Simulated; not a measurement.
# C6H18BrHfN3: single points with varied inputs

How do the results and run time of C6H18BrHfN3 respond when the settings are drawn wide?

Computed with an electronic-structure code, Gaussian basis. Level: the settings change from run to run.

1 further run of the same task is left out (for a known fault of the program).

**1. The molecule**

An earlier PBE0-D4 in a triple-zeta def2 set relaxation fixed the geometry. Hf takes a core potential in def2 sets; no spin-orbit term is included.

SMILES `C[N](C)[Hf]([Br])([N](C)C)[N](C)C`, 29 atoms, charge 0, spin multiplicity 1.

Atoms are counted from 1 here; the program's logs count them from 0.

Bond lengths: C1–N2 1.448 Å, C1–H12 1.100 Å, C1–H13 1.099 Å, C1–H14 1.097 Å, N2–C3 1.442 Å, N2–Hf4 2.031 Å, C3–H15 1.100 Å, C3–H16 1.100 Å, C3–H17 1.092 Å, Hf4–Br5 2.564 Å, Hf4–N6 2.032 Å, Hf4–N9 2.031 Å, N6–C7 1.448 Å, N6–C8 1.442 Å, C7–H18 1.099 Å, C7–H19 1.100 Å, C7–H20 1.097 Å, C8–H21 1.100 Å and more. Angles: N2–C1–H12 111.6°, N2–C1–H13 111.8°, N2–C1–H14 111.1°, H12–C1–H13 107.8°, H12–C1–H14 107.3°, H13–C1–H14 106.9°, C1–N2–C3 112.1°, C1–N2–Hf4 117.3°, C3–N2–Hf4 130.6°, N2–C3–H15 111.6°, N2–C3–H16 111.4°, N2–C3–H17 110.6°, H15–C3–H16 107.2°, H15–C3–H17 108.1°, H16–C3–H17 107.7°, N2–Hf4–Br5 111.2°, N2–Hf4–N6 107.7°, N2–Hf4–N9 107.7° and more.

Coordinates:

```
C    -1.5202   -2.5910    0.2923
N    -1.3777   -1.1753    0.5630
C    -2.1023   -0.7730    1.7432
Hf   -0.2882   -0.0800   -0.7562
Br   -1.1956   -0.3326   -3.1407
N    -0.3484    1.8579   -0.1495
C    -1.6271    2.5352   -0.2117
C     0.7057    2.7298    0.3074
N     1.6407   -0.7060   -0.6350
C     2.2465   -1.7233    0.1883
C     2.5952   -0.0948   -1.5367
H    -1.1263   -3.2032    1.1164
H    -2.5708   -2.8723    0.1366
H    -0.9748   -2.8770   -0.6162
H    -3.1778   -0.9827    1.6496
H    -1.7436   -1.3059    2.6358
H    -1.9800    0.2970    1.9233
H    -1.6002    3.3942   -0.8963
H    -1.9403    2.9021    0.7765
H    -2.4144    1.8620   -0.5744
H     0.4993    3.1149    1.3165
H     0.8273    3.5999   -0.3542
H     1.6577    2.1960    0.3437
H     1.5063   -2.1686    0.8563
H     2.6858   -2.5279   -0.4193
H     3.0527   -1.3089    0.8109
H     3.4105    0.4002   -0.9895
H     2.1150    0.6661   -2.1650
H     3.0449   -0.8328   -2.2152
```

**2. rPW86-PBE/x2c-TZVPPall**

Set apart from the defaults: coordinates scaled by 1.05.

in.yaml

```yaml
crystal:
  periodic: [false, false, false]
  atoms:
    - {symbol: C, position_ang: [-1.596165, -2.720544, 0.306891]}
    - {symbol: N, position_ang: [-1.446558, -1.234101, 0.591099]}
    - {symbol: C, position_ang: [-2.207371, -0.811672, 1.830379]}
    - {symbol: Hf, position_ang: [-0.302575, -0.083988, -0.793997]}
    - {symbol: Br, position_ang: [-1.255384, -0.349200, -3.297740]}
    - {symbol: N, position_ang: [-0.365828, 1.950804, -0.156958]}
    - {symbol: C, position_ang: [-1.708484, 2.661946, -0.222246]}
    - {symbol: C, position_ang: [0.741022, 2.866289, 0.322760]}
    - {symbol: N, position_ang: [1.722710, -0.741279, -0.666746]}
    - {symbol: C, position_ang: [2.358819, -1.809480, 0.197762]}
    - {symbol: C, position_ang: [2.725006, -0.099549, -1.613498]}
    - {symbol: H, position_ang: [-1.182638, -3.363374, 1.172194]}
    - {symbol: H, position_ang: [-2.699321, -3.015899, 0.143388]}
    - {symbol: H, position_ang: [-1.023578, -3.020900, -0.646979]}
    - {symbol: H, position_ang: [-3.336660, -1.031876, 1.732047]}
    - {symbol: H, position_ang: [-1.830807, -1.371154, 2.767612]}
    - {symbol: H, position_ang: [-2.078985, 0.311865, 2.019491]}
    - {symbol: H, position_ang: [-1.680198, 3.563875, -0.941136]}
    - {symbol: H, position_ang: [-2.037292, 3.047177, 0.815315]}
    - {symbol: H, position_ang: [-2.535080, 1.955150, -0.603165]}
    - {symbol: H, position_ang: [0.524247, 3.270694, 1.382371]}
    - {symbol: H, position_ang: [0.868672, 3.779942, -0.371871]}
    - {symbol: H, position_ang: [1.740572, 2.305821, 0.360900]}
    - {symbol: H, position_ang: [1.581578, -2.277078, 0.899098]}
    - {symbol: H, position_ang: [2.820093, -2.654253, -0.440225]}
    - {symbol: H, position_ang: [3.205308, -1.374312, 0.851435]}
    - {symbol: H, position_ang: [3.581073, 0.420171, -1.039022]}
    - {symbol: H, position_ang: [2.220701, 0.699372, -2.273256]}
    - {symbol: H, position_ang: [3.197112, -0.874434, -2.325945]}
basis:
  gaussian: {orbitals: x2c-TZVPPall}
hamiltonian: {xc: {name: rPW86-PBE}}
```

Launch:

```sh
$ dft run in.yaml --threads 11 --pin off --events-out ev --progress --plain --max-ram 174080MiB --backend cuda --devices 0, --max-vram 75GiB
```

The program printed:

```text
Functional definition: rPW86-PBE
  name "rPW86-PBE"
  cite "Murray, Lee & Langreth, J. Chem. Theory Comput. 5, 2754 (2009) doi:10.1021/ct900365q"
  cite "Perdew, Burke & Ernzerhof, Phys. Rev. Lett. 77, 3865 (1996) doi:10.1103/PhysRevLett.77.3865"
  parent pbe
  exchange = rpw86_x
  correlation = pbe_c
3780 factors; their error is unknown
mean field evaluation 1: about -492361.9614 eV, gradient 1.5e2 eV
mean field evaluation 2: about -491953.8132 eV, gradient 4.3e2 eV
mean field evaluation 4: about -492399.6247 eV, gradient 6.4e1 eV
mean field evaluation 8: about -492407.6724 eV, gradient 1.2e0 eV
mean field evaluation 16: about -492407.5811 eV, gradient 1.3e-2 eV
mean field -492407.58114721 eV, -18095.6448413137 hartree, gradient 5.3e-5 eV, S^2 0.000000; 0 other end points of the search recorded, 0 dependent functions left out
reference -492407.58134891 eV, -18095.6448487262 hartree; 91, 91 occupied and 585, 585 virtual orbitals, 3780 factors
Total energy: -492407.58134891 eV, -18095.6448487262 hartree
Relativity: scalar
```

It took 4.2 s on 1 × H100 with 11 threads of AMD EPYC 7R13, shared host.

**3. B97M-V/def2-SVPD**

in.yaml

```yaml
crystal:
  periodic: [false, false, false]
  atoms:
    - {symbol: C, position_ang: [-1.520157, -2.590995, 0.292277]}
    - {symbol: N, position_ang: [-1.377674, -1.175335, 0.562951]}
    - {symbol: C, position_ang: [-2.102258, -0.773021, 1.743218]}
    - {symbol: Hf, position_ang: [-0.288166, -0.079988, -0.756188]}
    - {symbol: Br, position_ang: [-1.195604, -0.332572, -3.140705]}
    - {symbol: N, position_ang: [-0.348407, 1.857908, -0.149484]}
    - {symbol: C, position_ang: [-1.627128, 2.535187, -0.211663]}
    - {symbol: C, position_ang: [0.705735, 2.729799, 0.307390]}
    - {symbol: N, position_ang: [1.640676, -0.705980, -0.634996]}
    - {symbol: C, position_ang: [2.246494, -1.723314, 0.188345]}
    - {symbol: C, position_ang: [2.595244, -0.094809, -1.536665]}
    - {symbol: H, position_ang: [-1.126322, -3.203214, 1.116375]}
    - {symbol: H, position_ang: [-2.570782, -2.872285, 0.136560]}
    - {symbol: H, position_ang: [-0.974836, -2.877048, -0.616171]}
    - {symbol: H, position_ang: [-3.177771, -0.982739, 1.649569]}
    - {symbol: H, position_ang: [-1.743626, -1.305861, 2.635821]}
    - {symbol: H, position_ang: [-1.979986, 0.297014, 1.923325]}
    - {symbol: H, position_ang: [-1.600188, 3.394167, -0.896320]}
    - {symbol: H, position_ang: [-1.940278, 2.902073, 0.776490]}
    - {symbol: H, position_ang: [-2.414362, 1.862048, -0.574443]}
    - {symbol: H, position_ang: [0.499283, 3.114947, 1.316543]}
    - {symbol: H, position_ang: [0.827307, 3.599945, -0.354163]}
    - {symbol: H, position_ang: [1.657688, 2.196020, 0.343714]}
    - {symbol: H, position_ang: [1.506265, -2.168646, 0.856284]}
    - {symbol: H, position_ang: [2.685803, -2.527860, -0.419261]}
    - {symbol: H, position_ang: [3.052674, -1.308869, 0.810891]}
    - {symbol: H, position_ang: [3.410545, 0.400163, -0.989545]}
    - {symbol: H, position_ang: [2.114953, 0.666069, -2.165006]}
    - {symbol: H, position_ang: [3.044868, -0.832794, -2.215186]}
basis:
  gaussian: {orbitals: def2-SVPD}
hamiltonian: {xc: {name: B97M-V}}
output: {forces: true}
```

Launched as before.

The program printed, cut to the lines that bear on the results:

```text
Functional definition: B97M-V
  name "B97M-V"
  cite "Mardirossian & Head-Gordon, J. Chem. Phys. 142, 074111 (2015) doi:10.1063/1.4907719"
  cite "Becke, J. Chem. Phys. 107, 8554 (1997) doi:10.1063/1.475007"
  cite "Vydrov & Van Voorhis, J. Chem. Phys. 133, 244103 (2010) doi:10.1063/1.3521275"
  # Of w^i u^j: cxij and so on, Table III.
[...]
  gx(w, u) = cx00 + cx01*u + cx02*u^2 + (cx10 + cx11*u)*w
  gss(w, u) = css00 + css02*u^2 + css10*w + (css32*w^3 + css42*w^4)*u^2
  gos(w, u) = cos00 + cos01*u + cos03*u^3 + cos10*w + cos32*w^3*u^2
[...]
      + integral(e_c_pw_mod_opposite_spin*gos(b97_w_opposite, b97_u_opposite)) + vv10(b, c)
3450 factors; their error is unknown
[...]
mean field -82314.29620776 eV, -3024.9945910013 hartree, gradient 8.9e-5 eV, S^2 0.000000; 0 other end points of the search recorded, 0 dependent functions left out
[...]
Atom 19 at    -2.414362     1.862048    -0.574443 Å, force    -0.055495    -0.051153    -0.023145 eV/Å
Atom 20 at     0.499283     3.114947     1.316543 Å, force    -0.001894     0.044787     0.086216 eV/Å
Atom 21 at     0.827307     3.599945    -0.354163 Å, force     0.018733     0.086387    -0.046351 eV/Å
Atom 22 at     1.657688     2.196020     0.343714 Å, force     0.083755    -0.036557     0.007709 eV/Å
Atom 23 at     1.506265    -2.168646     0.856284 Å, force    -0.054883    -0.042563     0.061430 eV/Å
Atom 24 at     2.685803    -2.527860    -0.419261 Å, force     0.049833    -0.078051    -0.041484 eV/Å
Atom 25 at     3.052674    -1.308869     0.810891 Å, force     0.075316     0.018495     0.061194 eV/Å
Atom 26 at     3.410545     0.400163    -0.989545 Å, force     0.083471     0.049906     0.038592 eV/Å
Atom 27 at     2.114953     0.666069    -2.165006 Å, force    -0.036434     0.057666    -0.043121 eV/Å
Atom 28 at     3.044868    -0.832794    -2.215186 Å, force     0.051466    -0.055241    -0.070196 eV/Å
Dipole moment:     0.240709     0.066817     0.631904 e Å
```

It took 3.5 s on 1 × H100 with 11 threads of AMD EPYC 7R13, shared host.

Largest force 0.360 eV/Å, dipole 3.26 D.

**4. B97M-V/x2c-TZVPPall**

This run has multiplicity 3, relativity set to none.

in.yaml, as its differences from that of step 3:

```diff
@@ -33,4 +33,5 @@
 basis:
-  gaussian: {orbitals: def2-SVPD}
-hamiltonian: {xc: {name: B97M-V}}
+  gaussian: {orbitals: x2c-TZVPPall}
+magnetization: {spin_polarized: true, initial_magnetization: 2}
+hamiltonian: {xc: {name: B97M-V}, pseudopotentials: {relativity: none}}
 output: {forces: true}
```

The command is unchanged.

The program printed, cut to the lines that bear on the results:

```text
Functional definition: B97M-V
  name "B97M-V"
  cite "Mardirossian & Head-Gordon, J. Chem. Phys. 142, 074111 (2015) doi:10.1063/1.4907719"
  cite "Becke, J. Chem. Phys. 107, 8554 (1997) doi:10.1063/1.475007"
  cite "Vydrov & Van Voorhis, J. Chem. Phys. 133, 244103 (2010) doi:10.1063/1.3521275"
  # Of w^i u^j: cxij and so on, Table III.
[...]
  gx(w, u) = cx00 + cx01*u + cx02*u^2 + (cx10 + cx11*u)*w
  gss(w, u) = css00 + css02*u^2 + css10*w + (css32*w^3 + css42*w^4)*u^2
  gos(w, u) = cos00 + cos01*u + cos03*u^3 + cos10*w + cos32*w^3*u^2
[...]
      + integral(e_c_pw_mod_opposite_spin*gos(b97_w_opposite, b97_u_opposite)) + vv10(b, c)
3804 factors; their error is unknown
[...]
mean field -459406.75295506 eV, -16882.8867740171 hartree, gradient 3.0e-6 eV, S^2 2.006066; 8 other end points of the search recorded, 0 dependent functions left out
[...]
WARN: the results are in doubt because the basis set is contracted for relativity, which is off
[...]
Atom 20 at     0.499283     3.114947     1.316543 Å, force     0.036636    -0.046751    -0.089759 eV/Å
Atom 21 at     0.827307     3.599945    -0.354163 Å, force    -0.100197    -0.164288     0.077328 eV/Å
Atom 22 at     1.657688     2.196020     0.343714 Å, force    -0.191436     0.092909     0.009271 eV/Å
Atom 23 at     1.506265    -2.168646     0.856284 Å, force     0.138818     0.096084    -0.108566 eV/Å
Atom 24 at     2.685803    -2.527860    -0.419261 Å, force    -0.023840     0.138371     0.043640 eV/Å
Atom 25 at     3.052674    -1.308869     0.810891 Å, force    -0.159462    -0.001234    -0.086554 eV/Å
Atom 26 at     3.410545     0.400163    -0.989545 Å, force    -0.034771    -0.072652    -0.049739 eV/Å
Atom 27 at     2.114953     0.666069    -2.165006 Å, force     0.028553    -0.120123     0.162723 eV/Å
Atom 28 at     3.044868    -0.832794    -2.215186 Å, force    -0.031381     0.053522     0.196145 eV/Å
Dipole moment:     0.309686    -0.021836     1.055305 e Å
In doubt: the basis set is contracted for relativity, which is off
```

Run time: 60 s. Hardware: 1 × H100 with 11 threads of AMD EPYC 7R13, shared host; peak host memory 2.9 GiB.

Largest force 3.885 eV/Å, dipole 5.28 D, ⟨S²⟩ 2.006. The log holds a warning on this run.

**5. PBE0-DH/ANO-RCC-VTZP**

This run has finite nuclei, the search for lower states set to off.

in.yaml, as its differences from that of step 4:

```diff
@@ -33,5 +33,5 @@
 basis:
-  gaussian: {orbitals: x2c-TZVPPall}
-magnetization: {spin_polarized: true, initial_magnetization: 2}
-hamiltonian: {xc: {name: B97M-V}, pseudopotentials: {relativity: none}}
+  gaussian: {orbitals: ANO-RCC-VTZP, nuclear_model: gaussian}
+hamiltonian: {xc: {name: PBE0-DH}}
+scf: {lower_state_search: off}
 output: {forces: true}
```

Launched as before.

The program printed, cut to the lines that bear on the results:

```text
Functional definition: PBE0-DH
  name "PBE0-DH"
  cite "Brémond & Adamo, J. Chem. Phys. 135, 024106 (2011) doi:10.1063/1.3604569"
  cite "Perdew, Burke & Ernzerhof, Phys. Rev. Lett. 77, 3865 (1996) doi:10.1103/PhysRevLett.77.3865"
[...]
4250 factors; integrals over basis functions are off by at most 1.1e-3 eV
[...]
mean field -492161.34243993 eV, -18086.5957357278 hartree, gradient 6.7e-6 eV, S^2 0.000000; 0 other end points of the search recorded, 0 dependent functions left out
41 core orbitals not correlated: weight in the atoms' cores, before any rotation towards them, 1.000 or more for the frozen orbitals, at most 0.000 for the correlated occupied ones
reference -492161.34249255 eV, -18086.5957376617 hartree; 50, 50 occupied and 578, 578 virtual orbitals, 4250 factors
second order -107.16964608 eV of doubles, -0.00000000 eV of singles
[...]
Atom 20 at     0.499283     3.114947     1.316543 Å, force     0.017497    -0.064712    -0.150107 eV/Å
Atom 21 at     0.827307     3.599945    -0.354163 Å, force    -0.032158    -0.136505     0.089328 eV/Å
Atom 22 at     1.657688     2.196020     0.343714 Å, force    -0.142708     0.067515    -0.009378 eV/Å
Atom 23 at     1.506265    -2.168646     0.856284 Å, force     0.098686     0.070732    -0.100187 eV/Å
Atom 24 at     2.685803    -2.527860    -0.419261 Å, force    -0.070169     0.128238     0.075699 eV/Å
Atom 25 at     3.052674    -1.308869     0.810891 Å, force    -0.121203    -0.047419    -0.097968 eV/Å
Atom 26 at     3.410545     0.400163    -0.989545 Å, force    -0.123916    -0.079082    -0.068120 eV/Å
Atom 27 at     2.114953     0.666069    -2.165006 Å, force     0.053424    -0.107324     0.092411 eV/Å
Atom 28 at     3.044868    -0.832794    -2.215186 Å, force    -0.074979     0.096791     0.108188 eV/Å
Dipole moment:     0.242369     0.067272     0.636282 e Å
Checks for a lower state left out: starts, cluster_reference, orbital_swaps, neighbouring_geometries, increment
```

It took 39 s on 1 × H100 with 11 threads of AMD EPYC 7R13, shared host; peak host memory 13 GiB.

Largest force 0.457 eV/Å, dipole 3.29 D.

(Continued in part 2 of 2.)
